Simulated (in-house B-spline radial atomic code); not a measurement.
**Md⁴⁹⁺: binding energies from hole states**

How tightly is each shell of Md⁴⁹⁺ bound, and how much do the other electrons relax when one leaves?

Method: Dirac-Hartree-Fock, average of configuration, Fermi nucleus, basis-set limit. Code: in-house B-spline radial atomic code version 1.

## (1) The system

- element: mendelevium (Z = 101)
- charge: +49
- electrons: 52
- configuration: [Kr] 4d10 4f6
- Hamiltonian: Dirac-Coulomb
- nucleus: Fermi, rms radius 5.892 fm

Outer shells as boxes (Hund's rule):

[Kr] 4d10 4f6
```
[Kr] core
4d [↑↓][↑↓][↑↓][↑↓][↑↓]
4f [↑ ][↑ ][↑ ][↑ ][↑ ][↑ ][  ]
```

The boxes draw the filling by Hund's rule, which heavy ions in jj coupling don't follow; these runs average over all states of the configuration.

Settings of the run:

```ini
Z = 101
electrons = 52.0
configuration = [Kr] 4d10 4f6
hamiltonian = dirac
method = hf
spin_polarised = False
nucleus = fermi
rms_radius = 5.892056891708521
mass_number = 258
atomic_mass = 258.098433634
speed_of_light = 137.035999084
```

The reference is known from an earlier run: -34232.933547 hartree in all. Up to eight levels, counted from the top:

```tsv
orbital	occupation	energy (eV)	<r> (bohr)
3d5/2	6	-6862.67	0.1244
4s1/2	2	-4080.52	0.2650
4p1/2	2	-3879.49	0.2608
4p3/2	4	-3428.63	0.2927
4d3/2	4	-3115.91	0.2824
4d5/2	6	-3032.09	0.2913
4f5/2	2.57143	-2661.56	0.2652
4f7/2	3.42857	-2636.80	0.2692
```

## (2) The 1s hole

Changes to the settings of step 1:

```diff
@@ -1,4 +1,4 @@
 Z = 101
-electrons = 52.0
-configuration = [Kr] 4d10 4f6
+electrons = 51.0
+configuration = 1s1 2s2 2p6 3s2 3p6 3d10 4s2 4p6 4d10 4f6
 hamiltonian = dirac
```

From the run's result record (rounded, not every field):

```text
{
  "status": "converged",
  "iterations": 8,
  "energy [hartree]": {"total": -28763.3653044, "kinetic": 36769.9485304, "nuclear": -72453.6463897, "coulomb": 7290.06778138, "exact_exchange": -369.735226527},
  "breit [hartree]": {"gaunt": 31.00561, "retardation": -4.055957, "frequency_dependence": -0.8718842},
  "qed [hartree]": {"self_energy": 32.87335, "uehling": -9.281475, "wichmann_kroll": 0.5434873},
  "recoil [hartree]": 0.03693704,
  "total_with_corrections [hartree]": -28713.1152375,
  "orbitals [hartree, bohr; first row names the columns]": [
    ["name", "occ", "eps", "<r>"],
    ["1s1/2", 1.0, -5548.5867, 0.011791],
    ["2s1/2", 2.0, -1156.2636, 0.04821],
    ["2p1/2", 2.0, -1128.2049, 0.038286],
    ["2p3/2", 4.0, -893.09637, 0.0498],
    ["3s1/2", 2.0, -366.07883, 0.12543],
    ["3p1/2", 2.0, -351.60229, 0.11669],
    ["3p3/2", 4.0, -294.88165, 0.13667],
    ["3d3/2", 4.0, -270.67454, 0.11707],
    ["3d5/2", 6.0, -259.82474, 0.12283],
    ["4s1/2", 2.0, -154.50839, 0.26189],
    ["4p1/2", 2.0, -147.46853, 0.25692],
    ["4p3/2", 4.0, -130.17446, 0.28879],
    ["4d3/2", 4.0, -118.57744, 0.27812],
    ["4d5/2", 6.0, -115.33051, 0.28705],
    ["4f5/2", 2.5714, -101.49201, 0.261],
    ["4f7/2", 3.4286, -100.52709, 0.26497]
  ],
  "sum_r [bohr^k]": {"-1": 717.5629, "1": 9.227332, "2": 2.423347},
  "energy_minus_base [hartree]": 5469.56824,
  "energy_minus_base_with_corrections [hartree]": 5431.78035
}
```

Run time: 0.6 s. Hardware: 1 thread, shared host.

energy_minus_base is the energy less that of the reference run.

## (3) The 2s hole

Changes to the settings of step 2:

```diff
@@ -2,3 +2,3 @@
 electrons = 51.0
-configuration = 1s1 2s2 2p6 3s2 3p6 3d10 4s2 4p6 4d10 4f6
+configuration = 1s2 2s1 2p6 3s2 3p6 3d10 4s2 4p6 4d10 4f6
 hamiltonian = dirac
```

Main fields:

```text
{
  "status": "converged",
  "iterations": 8,
  "energy [hartree]": {"total": -33100.4055831, "kinetic": 42876.0612912, "nuclear": -83027.4181648, "coulomb": 7474.2722007, "exact_exchange": -423.320910203},
  "breit [hartree]": {"gaunt": 54.69373, "retardation": -5.65384, "frequency_dependence": -1.636522},
  "qed [hartree]": {"self_energy": 48.18606, "uehling": -14.01036, "wichmann_kroll": 0.8247284},
  "recoil [hartree]": 0.03837938,
  "total_with_corrections [hartree]": -33017.9634116,
  "orbitals [hartree, bohr; first row names the columns]": [
    ["name", "occ", "eps", "<r>"],
    ["1s1/2", 2.0, -5494.8443, 0.01181],
    ["2s1/2", 1.0, -1149.8535, 0.048598],
    ["2p1/2", 2.0, -1115.0493, 0.038656],
    ["2p3/2", 4.0, -886.22492, 0.050096],
    ["3s1/2", 2.0, -364.33369, 0.12584],
    ["3p1/2", 2.0, -349.38355, 0.11736],
    ["3p3/2", 4.0, -293.77011, 0.13714],
    ["3d3/2", 4.0, -270.40288, 0.11731],
    ["3d5/2", 6.0, -259.67025, 0.12301],
    ["4s1/2", 2.0, -154.01268, 0.26265],
    ["4p1/2", 2.0, -146.83849, 0.25797],
    ["4p3/2", 4.0, -129.84603, 0.2895],
    ["4d3/2", 4.0, -118.48582, 0.27843],
    ["4d5/2", 6.0, -115.27492, 0.28727],
    ["4f5/2", 2.5714, -101.56721, 0.26082],
    ["4f7/2", 3.4286, -100.59982, 0.26478]
  ],
  "sum_r [bohr^k]": {"-1": 822.3529, "1": 9.20719, "2": 2.427581},
  "energy_minus_base [hartree]": 1132.52796,
  "energy_minus_base_with_corrections [hartree]": 1126.93217
}
```

Wall time 0.6 s (1 thread, shared host).

## (4) The 2p1/2 hole

In configurations, a minus sign after the shell means j = l − 1/2 and a plus sign j = l + 1/2; the count of electrons follows.

Changes to the settings of step 3:

```diff
@@ -2,3 +2,3 @@
 electrons = 51.0
-configuration = 1s2 2s1 2p6 3s2 3p6 3d10 4s2 4p6 4d10 4f6
+configuration = 1s2 2s2 2p-1 2p+4 3s2 3p6 3d10 4s2 4p6 4d10 4f6
 hamiltonian = dirac
```

Main fields:

```text
{
  "status": "converged",
  "iterations": 8,
  "energy [hartree]": {"total": -33135.4509008, "kinetic": 42930.2133178, "nuclear": -83083.7977575, "coulomb": 7442.68710011, "exact_exchange": -424.553561256},
  "breit [hartree]": {"gaunt": 52.34447, "retardation": -5.452186, "frequency_dependence": -1.614356},
  "qed [hartree]": {"self_energy": 50.98267, "uehling": -14.82206, "wichmann_kroll": 0.8660467},
  "recoil [hartree]": 0.04261996,
  "total_with_corrections [hartree]": -33053.1036967,
  "orbitals [hartree, bohr; first row names the columns]": [
    ["name", "occ", "eps", "<r>"],
    ["1s1/2", 2.0, -5501.5084, 0.011801],
    ["2s1/2", 2.0, -1149.8605, 0.048438],
    ["2p1/2", 1.0, -1119.5898, 0.038773],
    ["2p3/2", 4.0, -888.98593, 0.05001],
    ["3s1/2", 2.0, -364.9317, 0.12577],
    ["3p1/2", 2.0, -349.30826, 0.11724],
    ["3p3/2", 4.0, -294.12487, 0.137],
    ["3d3/2", 4.0, -270.35223, 0.1173],
    ["3d5/2", 6.0, -259.83643, 0.1229],
    ["4s1/2", 2.0, -154.17171, 0.26243],
    ["4p1/2", 2.0, -146.83283, 0.25793],
    ["4p3/2", 4.0, -129.94807, 0.28928],
    ["4d3/2", 4.0, -118.47558, 0.27843],
    ["4d5/2", 6.0, -115.32569, 0.28712],
    ["4f5/2", 2.5714, -101.54824, 0.26087],
    ["4f7/2", 3.4286, -100.5834, 0.26482]
  ],
  "sum_r [bohr^k]": {"-1": 822.9316, "1": 9.212909, "2": 2.426727},
  "energy_minus_base [hartree]": 1097.48265,
  "energy_minus_base_with_corrections [hartree]": 1091.79189
}
```

Wall time 0.6 s (1 thread, shared host).

## (5) The 2p3/2 hole

Changes to the settings of step 4:

```diff
@@ -2,3 +2,3 @@
 electrons = 51.0
-configuration = 1s2 2s2 2p-1 2p+4 3s2 3p6 3d10 4s2 4p6 4d10 4f6
+configuration = 1s2 2s2 2p-2 2p+3 3s2 3p6 3d10 4s2 4p6 4d10 4f6
 hamiltonian = dirac
```

Main fields:

```text
{
  "status": "converged",
  "iterations": 8,
  "energy [hartree]": {"total": -33361.796694, "kinetic": 43856.0340489, "nuclear": -84271.1846308, "coulomb": 7482.93368906, "exact_exchange": -429.579801174},
  "breit [hartree]": {"gaunt": 54.69261, "retardation": -5.44065, "frequency_dependence": -1.250475},
  "qed [hartree]": {"self_energy": 51.13499, "uehling": -15.01579, "wichmann_kroll": 0.8796501},
  "recoil [hartree]": 0.04109931,
  "total_with_corrections [hartree]": -33276.7552703,
  "orbitals [hartree, bohr; first row names the columns]": [
    ["name", "occ", "eps", "<r>"],
    ["1s1/2", 2.0, -5493.1347, 0.011807],
    ["2s1/2", 2.0, -1147.6665, 0.048493],
    ["2p1/2", 2.0, -1115.6057, 0.038673],
    ["2p3/2", 3.0, -887.27648, 0.05028],
    ["3s1/2", 2.0, -364.56071, 0.12588],
    ["3p1/2", 2.0, -349.34901, 0.11737],
    ["3p3/2", 4.0, -293.6143, 0.13705],
    ["3d3/2", 4.0, -270.44161, 0.11729],
    ["3d5/2", 6.0, -259.53111, 0.12308],
    ["4s1/2", 2.0, -154.06703, 0.26259],
    ["4p1/2", 2.0, -146.82864, 0.25798],
    ["4p3/2", 4.0, -129.80571, 0.28956],
    ["4d3/2", 4.0, -118.4992, 0.2784],
    ["4d5/2", 6.0, -115.24193, 0.28735],
    ["4f5/2", 2.5714, -101.57205, 0.26081],
    ["4f7/2", 3.4286, -100.60224, 0.26478]
  ],
  "sum_r [bohr^k]": {"-1": 834.691, "1": 9.206712, "2": 2.427933},
  "energy_minus_base [hartree]": 871.136853,
  "energy_minus_base_with_corrections [hartree]": 868.140313
}
```

It took 0.6 s on 1 thread, shared host.

## (6) The 3s hole

Changes to the settings of step 5:

```diff
@@ -2,3 +2,3 @@
 electrons = 51.0
-configuration = 1s2 2s2 2p-2 2p+3 3s2 3p6 3d10 4s2 4p6 4d10 4f6
+configuration = 1s2 2s2 2p6 3s1 3p6 3d10 4s2 4p6 4d10 4f6
 hamiltonian = dirac
```

Main fields:

```text
{
  "status": "converged",
  "iterations": 8,
  "energy [hartree]": {"total": -33876.3796652, "kinetic": 44194.5335964, "nuclear": -85237.5008281, "coulomb": 7607.46559371, "exact_exchange": -440.87802711},
  "breit [hartree]": {"gaunt": 57.46676, "retardation": -5.919766, "frequency_dependence": -1.593167},
  "qed [hartree]": {"self_energy": 50.66769, "uehling": -14.75417, "wichmann_kroll": 0.8657625},
  "recoil [hartree]": 0.03960682,
  "total_with_corrections [hartree]": -33789.6069394,
  "orbitals [hartree, bohr; first row names the columns]": [
    ["name", "occ", "eps", "<r>"],
    ["1s1/2", 2.0, -5481.6294, 0.01181],
    ["2s1/2", 2.0, -1141.2152, 0.048635],
    ["2p1/2", 2.0, -1107.0025, 0.038795],
    ["2p3/2", 4.0, -879.9972, 0.05027],
    ["3s1/2", 1.0, -363.11871, 0.12663],
    ["3p1/2", 2.0, -346.72608, 0.11795],
    ["3p3/2", 4.0, -291.74441, 0.13784],
    ["3d3/2", 4.0, -268.40579, 0.11809],
    ["3d5/2", 6.0, -257.93416, 0.12375],
    ["4s1/2", 2.0, -153.54782, 0.26314],
    ["4p1/2", 2.0, -146.33285, 0.25883],
    ["4p3/2", 4.0, -129.43546, 0.29036],
    ["4d3/2", 4.0, -118.09076, 0.27943],
    ["4d5/2", 6.0, -114.92984, 0.2882],
    ["4f5/2", 2.5714, -101.52735, 0.26128],
    ["4f7/2", 3.4286, -100.57153, 0.26518]
  ],
  "sum_r [bohr^k]": {"-1": 844.2522, "1": 9.161664, "2": 2.427574},
  "energy_minus_base [hartree]": 356.553882,
  "energy_minus_base_with_corrections [hartree]": 355.288644
}
```

Run time: 0.6 s. Hardware: 1 thread, shared host.

## (7) The 3p1/2 hole

Changes to the settings of step 6:

```diff
@@ -2,3 +2,3 @@
 electrons = 51.0
-configuration = 1s2 2s2 2p6 3s1 3p6 3d10 4s2 4p6 4d10 4f6
+configuration = 1s2 2s2 2p6 3s2 3p-1 3p+4 3d10 4s2 4p6 4d10 4f6
 hamiltonian = dirac
```

Main fields:

```text
{
  "status": "converged",
  "iterations": 8,
  "energy [hartree]": {"total": -33892.2755466, "kinetic": 44218.3676529, "nuclear": -85265.3905138, "coulomb": 7596.22871412, "exact_exchange": -441.481399857},
  "breit [hartree]": {"gaunt": 56.99569, "retardation": -5.884686, "frequency_dependence": -1.608783},
  "qed [hartree]": {"self_energy": 51.3095, "uehling": -14.94442, "wichmann_kroll": 0.8752188},
  "recoil [hartree]": 0.04063952,
  "total_with_corrections [hartree]": -33805.4923762,
  "orbitals [hartree, bohr; first row names the columns]": [
    ["name", "occ", "eps", "<r>"],
    ["1s1/2", 2.0, -5482.9662, 0.011809],
    ["2s1/2", 2.0, -1142.1, 0.048589],
    ["2p1/2", 2.0, -1107.2038, 0.038826],
    ["2p3/2", 4.0, -880.61709, 0.050258],
    ["3s1/2", 2.0, -362.56422, 0.12634],
    ["3p1/2", 1.0, -347.7059, 0.11826],
    ["3p3/2", 4.0, -292.31434, 0.13772],
    ["3d3/2", 4.0, -268.21617, 0.11804],
    ["3d5/2", 6.0, -258.24801, 0.12368],
    ["4s1/2", 2.0, -153.69099, 0.26319],
    ["4p1/2", 2.0, -146.24132, 0.25863],
    ["4p3/2", 4.0, -129.50239, 0.29025],
    ["4d3/2", 4.0, -118.10947, 0.27937],
    ["4d5/2", 6.0, -114.97235, 0.28809],
    ["4f5/2", 2.5714, -101.49953, 0.26134],
    ["4f7/2", 3.4286, -100.60476, 0.26503]
  ],
  "sum_r [bohr^k]": {"-1": 844.5332, "1": 9.166848, "2": 2.428026},
  "energy_minus_base [hartree]": 340.658,
  "energy_minus_base_with_corrections [hartree]": 339.403207
}
```

Wall time 0.59 s (1 thread, shared host).

## (8) The 3p3/2 hole

Changes to the settings of step 7:

```diff
@@ -2,3 +2,3 @@
 electrons = 51.0
-configuration = 1s2 2s2 2p6 3s2 3p-1 3p+4 3d10 4s2 4p6 4d10 4f6
+configuration = 1s2 2s2 2p6 3s2 3p-2 3p+3 3d10 4s2 4p6 4d10 4f6
 hamiltonian = dirac
```

Main fields:

```text
{
  "status": "converged",
  "iterations": 8,
  "energy [hartree]": {"total": -33946.7167801, "kinetic": 44442.4295021, "nuclear": -85564.4846232, "coulomb": 7618.94371263, "exact_exchange": -443.605371544},
  "breit [hartree]": {"gaunt": 57.49887, "retardation": -5.883844, "frequency_dependence": -1.504748},
  "qed [hartree]": {"self_energy": 51.35335, "uehling": -14.99775, "wichmann_kroll": 0.8788967},
  "recoil [hartree]": 0.0402048,
  "total_with_corrections [hartree]": -33859.3317931,
  "orbitals [hartree, bohr; first row names the columns]": [
    ["name", "occ", "eps", "<r>"],
    ["1s1/2", 2.0, -5480.8361, 0.01181],
    ["2s1/2", 2.0, -1141.0503, 0.048606],
    ["2p1/2", 2.0, -1106.5914, 0.038797],
    ["2p3/2", 4.0, -879.43857, 0.050315],
    ["3s1/2", 2.0, -362.14451, 0.12638],
    ["3p1/2", 2.0, -346.87328, 0.11799],
    ["3p3/2", 3.0, -292.03745, 0.13825],
    ["3d3/2", 4.0, -268.221, 0.11816],
    ["3d5/2", 6.0, -257.56095, 0.12381],
    ["4s1/2", 2.0, -153.59841, 0.26336],
    ["4p1/2", 2.0, -146.29543, 0.25891],
    ["4p3/2", 4.0, -129.3632, 0.29013],
    ["4d3/2", 4.0, -118.04643, 0.27955],
    ["4d5/2", 6.0, -114.87492, 0.28837],
    ["4f5/2", 2.5714, -101.50004, 0.26141],
    ["4f7/2", 3.4286, -100.50693, 0.26544]
  ],
  "sum_r [bohr^k]": {"-1": 847.4954, "1": 9.154368, "2": 2.426194},
  "energy_minus_base [hartree]": 286.216767,
  "energy_minus_base_with_corrections [hartree]": 285.56379
}
```

Run time: 0.6 s. Hardware: 1 thread, shared host.

## (9) The 3d3/2 hole

Changes to the settings of step 8:

```diff
@@ -2,3 +2,3 @@
 electrons = 51.0
-configuration = 1s2 2s2 2p6 3s2 3p-2 3p+3 3d10 4s2 4p6 4d10 4f6
+configuration = 1s2 2s2 2p6 3s2 3p6 3d-3 3d+6 4s2 4p6 4d10 4f6
 hamiltonian = dirac
```

Main fields:

```text
{
  "status": "converged",
  "iterations": 8,
  "energy [hartree]": {"total": -33970.9781441, "kinetic": 44471.1680812, "nuclear": -85600.8079564, "coulomb": 7602.93872224, "exact_exchange": -444.276991183},
  "breit [hartree]": {"gaunt": 57.68008, "retardation": -5.942797, "frequency_dependence": -1.582191},
  "qed [hartree]": {"self_energy": 51.48319, "uehling": -14.99903, "wichmann_kroll": 0.8790928},
  "recoil [hartree]": 0.04035445,
  "total_with_corrections [hartree]": -33883.4194393,
  "orbitals [hartree, bohr; first row names the columns]": [
    ["name", "occ", "eps", "<r>"],
    ["1s1/2", 2.0, -5480.7643, 0.011811],
    ["2s1/2", 2.0, -1141.8152, 0.048607],
    ["2p1/2", 2.0, -1106.9565, 0.038795],
    ["2p3/2", 4.0, -880.40382, 0.050279],
    ["3s1/2", 2.0, -362.95151, 0.1263],
    ["3p1/2", 2.0, -346.92109, 0.11794],
    ["3p3/2", 4.0, -292.36951, 0.13771],
    ["3d3/2", 3.0, -268.74111, 0.11858],
    ["3d5/2", 6.0, -258.3518, 0.12365],
    ["4s1/2", 2.0, -153.70512, 0.26319],
    ["4p1/2", 2.0, -146.34789, 0.2588],
    ["4p3/2", 4.0, -129.50036, 0.29026],
    ["4d3/2", 4.0, -118.05669, 0.27898],
    ["4d5/2", 6.0, -114.98918, 0.28806],
    ["4f5/2", 2.5714, -101.44364, 0.26152],
    ["4f7/2", 3.4286, -100.60961, 0.265]
  ],
  "sum_r [bohr^k]": {"-1": 847.855, "1": 9.166876, "2": 2.428185},
  "energy_minus_base [hartree]": 261.955403,
  "energy_minus_base_with_corrections [hartree]": 261.476144
}
```

Run time: 0.59 s. Hardware: 1 thread, shared host.

## (10) Results

| hole | ΔSCF (eV) | with Breit, QED, recoil (eV) | −ε of the parent (eV) | −ε less ΔSCF (eV) |
| --- | --- | --- | --- | --- |
| 1s | 148834.5 | 147806.3 | 148919.9 | 85.40 |
| 2s | 30817.7 | 30665.4 | 30857.9 | 40.28 |
| 2p1/2 | 29864.0 | 29709.2 | 29910.8 | 46.74 |
| 2p3/2 | 23704.8 | 23623.3 | 23743.5 | 38.70 |
| 3s | 9702.33 | 9667.90 | 9717.13 | 14.81 |
| 3p1/2 | 9269.78 | 9235.63 | 9286.13 | 16.35 |
| 3p3/2 | 7788.35 | 7770.59 | 7801.40 | 13.04 |
| 3d3/2 | 7128.17 | 7115.13 | 7144.34 | 16.17 |

What this shows: Every ΔSCF value lies below −ε, since the other electrons relax into the hole: by 85.4 eV for 1s and 16.17 eV for 3d3/2. The difference of the 1s and 2p3/2 holes gives a Kα1 line at 124183.0 eV for this charge state (with Breit, QED and recoil). The spin-orbit splitting of the 2p hole is 6085.87 eV with those corrections. Values are for the free ion, measured from the vacuum level.
